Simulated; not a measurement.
# Au on Pt (111), part 3 of 4

This session takes Pt and sets out to cut and relax a (111) slab, then compare the adsorption sites of Au.

DFT LDA, scalar-relativistic, plane waves, PAW. The steps go on from the part before.

## 5. Au put at a hollow (nearest Pt) site

input.yaml, as its differences from that of step 4:

```diff
@@ -10,3 +10,3 @@
     - { symbol: Pt, position: [0.6666666667, 0.3333333333, 0.5913565487] }
-    - { symbol: Au, position: [0.6666666667, 0.3333333333, 0.69701258] }
+    - { symbol: Au, position: [0.0, 0.0, 0.6775905154] }
 basis:
@@ -22,2 +22,6 @@
   eigenvalues: true
+  write_density: true
+  write_potential: true
+  elf: true
+  volumetric_format: npy
 relax:
```

Command:

```console
dft run input.yaml --threads 2 --pin off --max-ram 5120MiB --backend cpu --events-out ev --progress --plain --runs-dir out
```

Log:

```text
Warning: RAYON_NUM_THREADS=2 ignored (pool sized by the plan → 2); use --threads N
[... 7 set-up lines as earlier in the session ...]
Crystal: 5 atoms, lattice volume = 168.997 Å³
Basis set: ecut = 420 eV, 3321 PW (Γ)
Bands: 55, of which v1, the nominal top of the filled ones, is band 46 counted from 1 (45 counted from 0)
[... 2 set-up lines as earlier in the session ...]
k-points: 19 of 144 (time reversal used)
[... 10 set-up lines as earlier in the session ...]
SCF iter   1: F=—  HF=-61843.520120 eV  |F-HF|=—  |Δ(HF+E_count)|=         —  Δρ=1.21e-2  dr2=2.34e0  ethr=1.77e-3  p=0.021 e·Å  D=2.23e-2 V/Å  ΔV_dip=-0.57 eV  dr2_dipole=3.62e-2  V_vac-E_F(+/−)=4.89/5.47 eV  ⟨swp⟩=9.1  Hψ=4862  notcnv=0  defer=13
efield: sawtooth ramp at fractional position 0.9539 (placed from the atoms, in the widest stretch of the axis that holds none; the zero of the levels goes with the place), width 0.1000; the density the first Hamiltonian is built on has a dipole p = 0.021 e·Å; the dipole correction subtracts the counter field D = 2.23e-2 V/Å, which shifts the + side's vacuum level by -0.57 eV against the − side's; the planar-averaged density in the ramp window peaks in size at 1.9e-5 e/Å³
preconditioner: auto → LDOS  [metal: Δε(μ)=0.032 eV  Ē_g=8.373 eV  σ=0.100 eV  W_gap=0.18  n_scr=20 (ndim 8)  ℏωp=20.4 eV  f_vac=0.520  D(μ)=8.40/eV (n_scr^D=90)  β→1.0]
SCF iter   2: F=—  HF=-61843.458172 eV  |F-HF|=—  |Δ(HF+E_count)|=   6.19e-2  Δρ=6.73e-3  dr2=1.88e-1  ethr=1.77e-3  p=0.017 e·Å  D=1.80e-2 V/Å  ΔV_dip=-0.46 eV  dr2_dipole=3.53e-4  V_vac-E_F(+/−)=5.49/5.95 eV  ⟨swp⟩=1.9  Hψ=1277  notcnv=0  defer=40
SCF iter   3: F=—  HF=-61843.449845 eV  |F-HF|=—  |Δ(HF+E_count)|=   8.33e-3  Δρ=3.44e-3  dr2=1.22e-1  ethr=2.07e-4  p=0.015 e·Å  D=1.59e-2 V/Å  ΔV_dip=-0.41 eV  dr2_dipole=5.29e-3  V_vac-E_F(+/−)=5.55/5.96 eV  ⟨swp⟩=2.0  Hψ=1577  notcnv=0  defer=50
SCF iter   4: F=—  HF=-61843.444589 eV  |F-HF|=—  |Δ(HF+E_count)|=   5.26e-3  Δρ=1.77e-3  dr2=2.39e-2  ethr=1.34e-4  p=0.015 e·Å  D=1.59e-2 V/Å  ΔV_dip=-0.41 eV  dr2_dipole=3.22e-4  V_vac-E_F(+/−)=5.63/6.04 eV  ⟨swp⟩=2.0  Hψ=1525  notcnv=0  defer=50
SCF iter   5: F=—  HF=-61843.442141 eV  |F-HF|=—  |Δ(HF+E_count)|=   2.45e-3  Δρ=1.01e-3  dr2=6.14e-3  ethr=2.62e-5  p=0.014 e·Å  D=1.53e-2 V/Å  ΔV_dip=-0.39 eV  dr2_dipole=1.58e-4  V_vac-E_F(+/−)=5.66/6.05 eV  ⟨swp⟩=2.8  Hψ=1727  notcnv=0  defer=50
SCF iter   6: F=—  HF=-61843.441832 eV  |F-HF|=—  |Δ(HF+E_count)|=   3.09e-4  Δρ=3.89e-4  dr2=8.72e-4  ethr=6.75e-6  p=0.014 e·Å  D=1.54e-2 V/Å  ΔV_dip=-0.40 eV  dr2_dipole=4.55e-6  V_vac-E_F(+/−)=5.65/6.05 eV  ⟨swp⟩=1.5  Hψ=1107  notcnv=0  defer=42
SCF iter   7: F=—  HF=-61843.441827 eV  |F-HF|=—  |Δ(HF+E_count)|=   5.33e-6  Δρ=1.25e-4  dr2=7.59e-5  ethr=9.58e-7  p=0.015 e·Å  D=1.56e-2 V/Å  ΔV_dip=-0.40 eV  dr2_dipole=3.04e-6  V_vac-E_F(+/−)=5.65/6.05 eV  ⟨swp⟩=2.1  Hψ=1397  notcnv=0  defer=42
SCF iter   8: F=-61843.441819 eV  HF=-61843.441828 eV  |F-HF|=8.18e-6  |Δ(HF+E_count)|=   5.49e-7  Δρ=4.04e-5  dr2=9.36e-6  ethr=2.47e-8  p=0.015 e·Å  D=1.56e-2 V/Å  ΔV_dip=-0.40 eV  dr2_dipole=1.21e-6  V_vac-E_F(+/−)=5.65/6.05 eV  ⟨swp⟩=23.5  Hψ=12090  notcnv=0
SCF 1 converged in 8 iterations: F = -61843.441819 eV  dr2 = 9.36e-6
  Residual-converged pass: ⟨swp⟩=1.0  Hψ=1121  notcnv=0  max |occ|·‖R‖ = 7.0e-9 eV (tolerance 1.0e-8 eV)  dr2=9.36e-6  dr2_onsite=1.57e-7  max |Δocc| = 4.8e-11
relax step   1: F+E_penalty+E_count = -61843.44181943 eV  Δ(F+E_penalty+E_count) = +0.000e0 eV  max|allowed force component| = 1.246e0 eV/Å  Δτ_max = 0.0000 Å  (8 SCF iters, dr2 threshold 2.25e-5 eV, accepted)
[... 2 set-up lines as earlier in the session ...]
iter 1 solved again at ethr=1.30e-4 eV; its pass at ethr=3.10e-3 eV (dr2=1.19e-1 eV) is discarded
SCF iter   1: F=—  HF=-61843.550636 eV  |F-HF|=—  |Δ(HF+E_count)|=         —  Δρ=7.47e-3  dr2=1.31e-1  ethr=1.30e-4  p=0.015 e·Å  D=1.56e-2 V/Å  ΔV_dip=-0.40 eV  dr2_dipole=2.38e-2  V_vac-E_F(+/−)=5.64/6.04 eV  ⟨swp⟩=2.0  Hψ=4508  notcnv=0  defer=30
efield: sawtooth ramp at fractional position 0.9539 (handed on by an earlier solve), width 0.1000; the density the first Hamiltonian is built on has a dipole p = 0.015 e·Å; the dipole correction subtracts the counter field D = 1.56e-2 V/Å, which shifts the + side's vacuum level by -0.40 eV against the − side's; the planar-averaged density in the ramp window peaks in size at 1.0e-5 e/Å³
preconditioner: auto → LDOS  [metal: Δε(μ)=0.017 eV  Ē_g=8.378 eV  σ=0.100 eV  W_gap=0.10  n_scr=20 (ndim 8)  ℏωp=20.4 eV  f_vac=0.513  D(μ)=8.84/eV (n_scr^D=102)  β→1.0]
SCF iter   2: F=—  HF=-61843.561756 eV  |F-HF|=—  |Δ(HF+E_count)|=   1.11e-2  Δρ=5.36e-3  dr2=1.42e-1  ethr=1.30e-4  p=0.017 e·Å  D=1.81e-2 V/Å  ΔV_dip=-0.46 eV  dr2_dipole=4.63e-3  V_vac-E_F(+/−)=5.58/6.05 eV  ⟨swp⟩=2.4  Hψ=1936  notcnv=0  defer=30
SCF iter   3: F=—  HF=-61843.530901 eV  |F-HF|=—  |Δ(HF+E_count)|=   3.09e-2  Δρ=9.20e-4  dr2=1.18e-2  ethr=1.30e-4  p=0.013 e·Å  D=1.38e-2 V/Å  ΔV_dip=-0.35 eV  dr2_dipole=3.89e-3  V_vac-E_F(+/−)=5.69/6.05 eV  ⟨swp⟩=2.1  Hψ=1837  notcnv=0  defer=38
SCF iter   4: F=—  HF=-61843.530121 eV  |F-HF|=—  |Δ(HF+E_count)|=   7.80e-4  Δρ=3.93e-4  dr2=1.00e-3  ethr=1.30e-5  p=0.012 e·Å  D=1.25e-2 V/Å  ΔV_dip=-0.32 eV  dr2_dipole=2.60e-4  V_vac-E_F(+/−)=5.73/6.05 eV  ⟨swp⟩=2.0  Hψ=1608  notcnv=0  defer=49
SCF iter   5: F=—  HF=-61843.530009 eV  |F-HF|=—  |Δ(HF+E_count)|=   1.13e-4  Δρ=1.89e-4  dr2=2.07e-4  ethr=1.10e-6  p=0.011 e·Å  D=1.21e-2 V/Å  ΔV_dip=-0.31 eV  dr2_dipole=2.05e-5  V_vac-E_F(+/−)=5.74/6.05 eV  ⟨swp⟩=2.2  Hψ=1535  notcnv=0  defer=49
SCF iter   6: F=-61843.529939 eV  HF=-61843.530001 eV  |F-HF|=6.22e-5  |Δ(HF+E_count)|=   7.76e-6  Δρ=7.92e-5  dr2=6.49e-5  ethr=1.07e-7  p=0.011 e·Å  D=1.19e-2 V/Å  ΔV_dip=-0.31 eV  dr2_dipole=1.99e-6  V_vac-E_F(+/−)=5.74/6.05 eV  ⟨swp⟩=20.7  Hψ=11540  notcnv=0
SCF 2 converged in 6 iterations: F = -61843.529939 eV  dr2 = 6.49e-5
relax step   2: F+E_penalty+E_count = -61843.52993861 eV  Δ(F+E_penalty+E_count) = -8.812e-2 eV  max|allowed force component| = 4.864e-1 eV/Å  Δτ_max = 0.1946 Å  (6 SCF iters, dr2 threshold 9.71e-5 eV, accepted)
SCF iter   1: F=—  HF=-61843.554330 eV  |F-HF|=—  |Δ(HF+E_count)|=         —  Δρ=5.70e-3  dr2=3.87e-2  ethr=3.22e-4  p=0.011 e·Å  D=1.19e-2 V/Å  ΔV_dip=-0.31 eV  dr2_dipole=1.76e-3  V_vac-E_F(+/−)=5.77/6.07 eV  ⟨swp⟩=4.7  Hψ=2622  notcnv=0  defer=53
efield: sawtooth ramp at fractional position 0.9539 (handed on by an earlier solve), width 0.1000; the density the first Hamiltonian is built on has a dipole p = 0.011 e·Å; the dipole correction subtracts the counter field D = 1.19e-2 V/Å, which shifts the + side's vacuum level by -0.31 eV against the − side's; the planar-averaged density in the ramp window peaks in size at 1.2e-5 e/Å³
preconditioner: auto → LDOS  [metal: Δε(μ)=0.006 eV  Ē_g=8.343 eV  σ=0.100 eV  W_gap=0.03  n_scr=20 (ndim 8)  ℏωp=20.4 eV  f_vac=0.512  D(μ)=8.86/eV (n_scr^D=102)  β→1.0]
SCF iter   2: F=—  HF=-61843.550454 eV  |F-HF|=—  |Δ(HF+E_count)|=   3.88e-3  Δρ=2.26e-3  dr2=1.61e-2  ethr=4.25e-5  p=0.013 e·Å  D=1.43e-2 V/Å  ΔV_dip=-0.37 eV  dr2_dipole=3.93e-3  V_vac-E_F(+/−)=5.70/6.07 eV  ⟨swp⟩=2.5  Hψ=2076  notcnv=0  defer=53
SCF iter   3: F=—  HF=-61843.546773 eV  |F-HF|=—  |Δ(HF+E_count)|=   3.68e-3  Δρ=6.32e-4  dr2=2.73e-3  ethr=1.77e-5  p=0.012 e·Å  D=1.31e-2 V/Å  ΔV_dip=-0.34 eV  dr2_dipole=2.19e-4  V_vac-E_F(+/−)=5.73/6.07 eV  ⟨swp⟩=2.7  Hψ=1847  notcnv=0  defer=53
SCF iter   4: F=—  HF=-61843.546574 eV  |F-HF|=—  |Δ(HF+E_count)|=   1.98e-4  Δρ=2.59e-4  dr2=5.22e-4  ethr=3.00e-6  p=0.012 e·Å  D=1.31e-2 V/Å  ΔV_dip=-0.34 eV  dr2_dipole=1.07e-4  V_vac-E_F(+/−)=5.73/6.07 eV  ⟨swp⟩=2.5  Hψ=1573  notcnv=0  defer=53
SCF iter   5: F=—  HF=-61843.546544 eV  |F-HF|=—  |Δ(HF+E_count)|=   3.08e-5  Δρ=1.13e-4  dr2=1.99e-4  ethr=5.74e-7  p=0.012 e·Å  D=1.31e-2 V/Å  ΔV_dip=-0.34 eV  dr2_dipole=4.87e-5  V_vac-E_F(+/−)=5.73/6.07 eV  ⟨swp⟩=2.2  Hψ=1516  notcnv=0  defer=53
SCF iter   6: F=—  HF=-61843.546536 eV  |F-HF|=—  |Δ(HF+E_count)|=   7.33e-6  Δρ=4.76e-5  dr2=2.53e-5  ethr=2.19e-7  p=0.012 e·Å  D=1.30e-2 V/Å  ΔV_dip=-0.34 eV  dr2_dipole=5.12e-6  V_vac-E_F(+/−)=5.73/6.07 eV  ⟨swp⟩=2.1  Hψ=1272  notcnv=0  defer=53
SCF iter   7: F=-61843.546533 eV  HF=-61843.546536 eV  |F-HF|=3.35e-6  |Δ(HF+E_count)|=   1.58e-7  Δρ=2.63e-5  dr2=3.67e-6  ethr=1.62e-8  p=0.012 e·Å  D=1.30e-2 V/Å  ΔV_dip=-0.34 eV  dr2_dipole=1.66e-7  V_vac-E_F(+/−)=5.73/6.07 eV  ⟨swp⟩=20.7  Hψ=9949  notcnv=0
SCF 3 converged in 7 iterations: F = -61843.546533 eV  dr2 = 3.67e-6
relax step   3: F+E_penalty+E_count = -61843.54653310 eV  Δ(F+E_penalty+E_count) = -1.659e-2 eV  max|allowed force component| = 9.594e-2 eV/Å  Δτ_max = 0.0863 Å  (7 SCF iters, dr2 threshold 1.48e-5 eV, accepted)
SCF iter   1: F=—  HF=-61843.547080 eV  |F-HF|=—  |Δ(HF+E_count)|=         —  Δρ=6.14e-4  dr2=6.31e-4  ethr=4.56e-6  p=0.012 e·Å  D=1.30e-2 V/Å  ΔV_dip=-0.34 eV  dr2_dipole=9.02e-6  V_vac-E_F(+/−)=5.73/6.06 eV  ⟨swp⟩=2.5  Hψ=2074  notcnv=0  defer=52
efield: sawtooth ramp at fractional position 0.9539 (handed on by an earlier solve), width 0.1000; the density the first Hamiltonian is built on has a dipole p = 0.012 e·Å; the dipole correction subtracts the counter field D = 1.30e-2 V/Å, which shifts the + side's vacuum level by -0.34 eV against the − side's; the planar-averaged density in the ramp window peaks in size at 1.2e-5 e/Å³
preconditioner: auto → LDOS  [metal: Δε(μ)=0.002 eV  Ē_g=8.325 eV  σ=0.100 eV  W_gap=0.01  n_scr=20 (ndim 8)  ℏωp=20.4 eV  f_vac=0.512  D(μ)=8.90/eV (n_scr^D=102)  β→1.0]
SCF iter   2: F=—  HF=-61843.547046 eV  |F-HF|=—  |Δ(HF+E_count)|=   3.41e-5  Δρ=2.19e-4  dr2=1.65e-4  ethr=6.93e-7  p=0.012 e·Å  D=1.29e-2 V/Å  ΔV_dip=-0.33 eV  dr2_dipole=1.54e-5  V_vac-E_F(+/−)=5.73/6.07 eV  ⟨swp⟩=2.1  Hψ=1807  notcnv=0  defer=52
SCF iter   3: F=—  HF=-61843.547024 eV  |F-HF|=—  |Δ(HF+E_count)|=   2.14e-5  Δρ=1.14e-4  dr2=8.10e-5  ethr=1.82e-7  p=0.012 e·Å  D=1.29e-2 V/Å  ΔV_dip=-0.33 eV  dr2_dipole=1.30e-6  V_vac-E_F(+/−)=5.73/6.07 eV  ⟨swp⟩=2.5  Hψ=1699  notcnv=0  defer=52
SCF iter   4: F=—  HF=-61843.546998 eV  |F-HF|=—  |Δ(HF+E_count)|=   2.68e-5  Δρ=4.98e-5  dr2=1.23e-5  ethr=8.91e-8  p=0.012 e·Å  D=1.29e-2 V/Å  ΔV_dip=-0.33 eV  dr2_dipole=4.37e-7  V_vac-E_F(+/−)=5.73/6.07 eV  ⟨swp⟩=2.1  Hψ=1457  notcnv=0  defer=52
SCF iter   5: F=—  HF=-61843.546997 eV  |F-HF|=—  |Δ(HF+E_count)|=   1.06e-6  Δρ=1.47e-5  dr2=2.71e-6  ethr=1.35e-8  p=0.012 e·Å  D=1.29e-2 V/Å  ΔV_dip=-0.33 eV  dr2_dipole=3.63e-7  V_vac-E_F(+/−)=5.73/6.07 eV  ⟨swp⟩=2.4  Hψ=1559  notcnv=0  defer=52
SCF iter   6: F=—  HF=-61843.546997 eV  |F-HF|=—  |Δ(HF+E_count)|=   7.46e-8  Δρ=6.59e-6  dr2=3.21e-7  ethr=2.98e-9  p=0.012 e·Å  D=1.29e-2 V/Å  ΔV_dip=-0.33 eV  dr2_dipole=5.92e-8  V_vac-E_F(+/−)=5.73/6.07 eV  ⟨swp⟩=1.9  Hψ=1305  notcnv=0  defer=52
SCF iter   7: F=-61843.546996 eV  HF=-61843.546997 eV  |F-HF|=4.91e-8  |Δ(HF+E_count)|=   1.48e-8  Δρ=2.94e-6  dr2=4.50e-8  ethr=1.10e-10  p=0.012 e·Å  D=1.29e-2 V/Å  ΔV_dip=-0.33 eV  dr2_dipole=1.18e-8  V_vac-E_F(+/−)=5.73/6.07 eV  ⟨swp⟩=17.5  Hψ=8717  notcnv=0
SCF 4 converged in 7 iterations: F = -61843.546996 eV  dr2 = 4.50e-8
relax step   4: F+E_penalty+E_count = -61843.54699645 eV  Δ(F+E_penalty+E_count) = -4.634e-4 eV  max|allowed force component| = 3.044e-3 eV/Å  Δτ_max = 0.0097 Å  (7 SCF iters, accepted)
WARN: The output density's exchange-correlation potential varies sharply where the density is thin. Do not read a vacuum level from v_tot or v_xc, or from such a field of the output density. On a cell that repeats whose density bears no net charge and no dipole along the vacuum's axis use v_es (v_loc + v_h of the components); under efield.dipole_correction with no amplitude use v_es + v_field, which holds any external_charges[].barrier, or the levels of the report's work_function block, which leave it out; under a non-zero efield.amplitude the vacuum is tilted and has no level; on a cell that repeats and bears such a dipole with no correction it is tilted too, and efield.dipole_correction with no amplitude gives each side of its ramp a level where efield: is served; in a cell that repeats whose density bears a net charge (total_charge, or a fill off its count) it is curved and has none; of a slab under crystal.periodic whose density bears no net charge use v_es, which has a level on each side, short of where the two are joined; of another it falls or rises all the way out and has none; of a slab beside external_charges read slab_vacuum_level instead, which it has where they leave it neutral. The grid or the basis barely resolves most such structure, and the values can differ between equally converged runs; as a rule a tighter scf.convergence.dr2_threshold does not remove it. Where the density itself ripples (under the LDA too) a higher basis.ecutwfc lessens it. The files hold the spikes' plane waves up to the density's cutoff. Files: v_tot_of_output_density and the like, and their columns of v_z.tsv (output.write_potential); v_xc_of_output_density and the like, and their columns of v_comp_z.tsv (output.write_potential_components). Measured: with its Gaussian average of σ = 0.25 Å subtracted twice, the exchange-correlation potential is over 0.1 eV at 162 of the grid points where the equally averaged density (valence and model cores) is under 1e-3 e/Å³, and 0.187 eV at the most among them, at an averaged density of 5.7e-5 e/Å³. The input density's (outcome.potential() and, of a run that writes arrays, v_tot and v_xc) is over 0.1 eV, so measured, at 161 points of its own thin density, 0.187 eV at the most. See output.write_potential in the manual, Limitations
SCF converged after 7 iterations
Free energy (F): -61843.546996 eV
Harris-Foulkes:  -61843.546997 eV  (|F-HF|=4.91e-8)
Internal energy: -61843.502467 eV  (E = F + TS)
E sigma→0 (E₀):  -61843.524732 eV
Entropy (-TS):   -0.044529 eV (-8.906 meV/atom)
Fermi energy:    7.012189 eV
Dipole field:    D = 0.013036 V/Å  (p = 0.012175 e·Å, saw-weighted, corrected)
Work function:   Φ+ = 5.7321 eV   Φ− = 6.0677 eV
Levels:          The Fermi level and band energies are counted from a zero that moves with the ramp; work functions are not
--- Per-component energies (eV) ---
  E_band       = -2144.068243
  E_kinetic    = 3158.805703
  E_local      = -161312.360116  (includes V_loc(G=0)·N_el)
  E_nonlocal   = 909.522306
  E_hartree    = 79065.971405
  E_xc         = -1267.392092
  E_vxc        = -1484.821482  (∫ρ·V_xc dr)
  E_paw        = -46134.294745  (= ΣΔE_a)
  E_vpaw       = -1547.036242  (= ΣTr[D̂ρ^β])
  E_aug_tail   = 0.001961  (compensation charges beyond the density's cutoff)
  E_efield     = 0.000079  (sawtooth field / dipole correction)
  E_vefield    = -0.124970  (∫n·V_field dr)
  E_ewald      = 63733.864838
  E_core_change = 2.378196  (= ΣΔE_core)
  E_smearing   = -0.044529  (= −TS)
  E_closure    = 0.000000  (closes the sum)
  Σ components = -61843.546996   (vs F -61843.546996, Δ=0.00e0)
--- Forces (eV/Å), atoms counted from 1 ---
  atom   1  Pt     0.00000000     0.00000000    -0.07220308
  atom   2  Pt     0.00000000     0.00000000     0.07320512
  atom   3  Pt     0.00000000    -0.00000000    -0.00304401
  atom   4  Pt     0.00000000    -0.00000000     0.00181370
  atom   5  Au     0.00000000     0.00000000     0.00028577
  max |Σ_I F_I| component: 5.75e-5 eV/Å
--- Band table (eV; the first three rows and the last of 19) ---
  k-point 0: bands = ["-98.1810", "-91.6960", "-91.6749", "-91.4053", "-91.2007", "-49.4199", "-49.4199", "-49.4063", "-45.9880", "-45.7330", "-45.6339", "-45.6339", "-45.5940", "-45.5940", "-45.3980", "-45.3980", "-45.3771", "-45.2153", "-45.2153", "-45.0901", "-3.0617", "-2.0559", "-1.1218", "-0.4939", "-0.3695", "2.5706", "2.7897", "2.7897", "2.9643", "3.1478", "3.1478", "3.2057", "3.2697", "3.2697", "3.5397", "3.5397", "3.8107", "3.8107", "4.3101", "4.8155", "4.8155", "5.3801", "5.3801", "5.7134", "5.7134", "6.3895", "6.3895", "6.4133", "6.9630", "6.9630", "7.2610", "12.3520", "12.8907", "13.3201", "14.5597"]
  k-point 1: bands = ["-98.1799", "-91.6941", "-91.6735", "-91.4037", "-91.1990", "-49.4397", "-49.4249", "-49.4038", "-45.9806", "-45.7387", "-45.6543", "-45.6416", "-45.6215", "-45.5997", "-45.4242", "-45.4044", "-45.3746", "-45.2413", "-45.2217", "-45.0875", "-2.8116", "-1.8118", "-0.8725", "-0.2549", "-0.1287", "2.5150", "2.6397", "2.8018", "2.9584", "2.9902", "3.0487", "3.3343", "3.3745", "3.4110", "3.4367", "3.6926", "3.7125", "3.9836", "4.0709", "4.4860", "4.7450", "5.2155", "5.2694", "5.6589", "5.7466", "5.8759", "6.3955", "6.4561", "6.9786", "7.4233", "8.5141", "12.5016", "13.0735", "13.4563", "14.7120"]
  k-point 2: bands = ["-98.1769", "-91.6888", "-91.6698", "-91.3992", "-91.1945", "-49.4936", "-49.4383", "-49.3972", "-45.9613", "-45.7745", "-45.6987", "-45.6859", "-45.6622", "-45.6154", "-45.4938", "-45.4219", "-45.3694", "-45.3115", "-45.2392", "-45.0809", "-2.1126", "-1.1518", "-0.2200", "0.3450", "0.5000", "2.2000", "2.3068", "2.4792", "2.6321", "2.8435", "3.2126", "3.3028", "3.4321", "3.5734", "3.6713", "3.7270", "3.8586", "4.0464", "4.1797", "4.4066", "4.6552", "4.7883", "5.1925", "5.2523", "5.7606", "5.9086", "6.4025", "7.0151", "7.0166", "8.5507", "10.0691", "12.9171", "13.6130", "13.8868", "15.1731"]
  k-point 18: bands = ["-98.1624", "-91.6614", "-91.6538", "-91.3778", "-91.1731", "-49.6256", "-49.6250", "-49.3655", "-45.9359", "-45.9351", "-45.9310", "-45.8567", "-45.7661", "-45.7629", "-45.6676", "-45.6321", "-45.4859", "-45.4727", "-45.3487", "-45.0507", "1.2234", "1.2553", "1.2667", "1.6989", "1.7458", "1.9541", "2.1960", "2.2618", "2.3652", "2.7572", "2.8939", "2.9502", "3.0428", "3.1530", "3.9163", "3.9863", "4.2374", "4.9229", "5.2114", "5.3137", "5.3331", "6.3410", "6.6753", "6.7060", "6.7219", "11.1863", "11.6849", "11.9231", "12.2768", "12.3997", "13.3783", "13.7958", "14.0065", "14.5599", "15.5187"]
--- Relaxed structure (4 steps of the walk, 4 accepted, 0 SCFs on fresh bases) ---
  F+E_penalty+E_count = -61843.54699645 eV   max|allowed force component| = 3.044e-3 eV/Å
  atoms:
    - { symbol: Pt, position: [0.6666666666666666, 0.3333333333333333, 0.3301750977] }
    - { symbol: Pt, position: [0.3333333333333333, 0.6666666666666667, 0.4174956131] }
    - { symbol: Pt, position: [-2.3622892844619864e-17, -1.4679243630164965e-17, 0.5041889806296331] }
    - { symbol: Pt, position: [0.6666666666666666, 0.3333333333333333, 0.5922775526903696] }
    - { symbol: Au, position: [-2.2028611419529975e-17, -1.149068077998519e-17, 0.6858800912176224] }
```

Wall time 77 s (2 threads of Arm Neoverse N1, shared host); peak memory 0.47 GiB.

Step by step:

| step | E - E(step 1) (eV/cell) | largest force component (eV/Å) |
| --- | --- | --- |
| 1 | 0.0000 | 1.2465 |
| 2 | -0.0881 | 0.4864 |
| 3 | -0.1047 | 0.0959 |
| 4 | -0.1052 | 0.0030 |

Step 1 is the start.

This gives work function 5.73 eV (top face), 6.07 eV (bottom face); dipole along +c 0.012 e·Å per cell.

Density in a lattice plane of the grid's cell (edges 2.75 and 25.74 Å, at 1.000 of the third edge), which holds Pt and Au.

Values in e/Å³, 12 rows by 6 columns:
```
 0.00  0.00  0.00  0.00  0.00  0.00
 0.00  0.00  0.00  0.00  0.00  0.00
 0.06  0.05  0.03  0.02  0.03  0.05
 7.59  4.26  0.74  0.28  0.74  4.26
 0.27  0.41  1.04  1.85  1.04  0.41
11.57  7.26  1.29  0.38  1.29  7.26
 0.28  0.43  1.19  2.16  1.19  0.43
 0.28  0.43  1.18  2.13  1.18  0.43
 0.01  0.01  0.01  0.01  0.01  0.01
 0.00  0.00  0.00  0.00  0.00  0.00
 0.00  0.00  0.00  0.00  0.00  0.00
 0.00  0.00  0.00  0.00  0.00  0.00
```
Columns run along the first of these edges and rows up along the second, over one cell in 6 and 12 even steps from the bottom left corner. Atoms in the plane (fractional): Pt at (1.00, 0.50), Au at (1.00, 0.69).

ELF in the same plane.

Values, 12 rows by 6 columns:
```
0.00 0.00 0.00 0.00 0.00 0.00
0.00 0.00 0.00 0.00 0.00 0.00
0.21 0.19 0.13 0.09 0.13 0.19
0.58 0.53 0.31 0.21 0.31 0.53
0.24 0.25 0.34 0.45 0.34 0.25
0.67 0.65 0.37 0.28 0.37 0.65
0.24 0.26 0.36 0.46 0.36 0.26
0.27 0.27 0.35 0.44 0.35 0.27
0.05 0.05 0.06 0.07 0.06 0.05
0.00 0.00 0.00 0.00 0.00 0.00
0.00 0.00 0.00 0.00 0.00 0.00
0.00 0.00 0.00 0.00 0.00 0.00
```
Columns run along the first of these edges and rows up along the second, over one cell in 6 and 12 even steps from the bottom left corner. Atoms in the plane (fractional): Pt at (1.00, 0.50), Au at (1.00, 0.69).

Both are smooth fields of the valence electrons: close to the nuclei they are not physical.

(Part 3 of 4 ends here.)
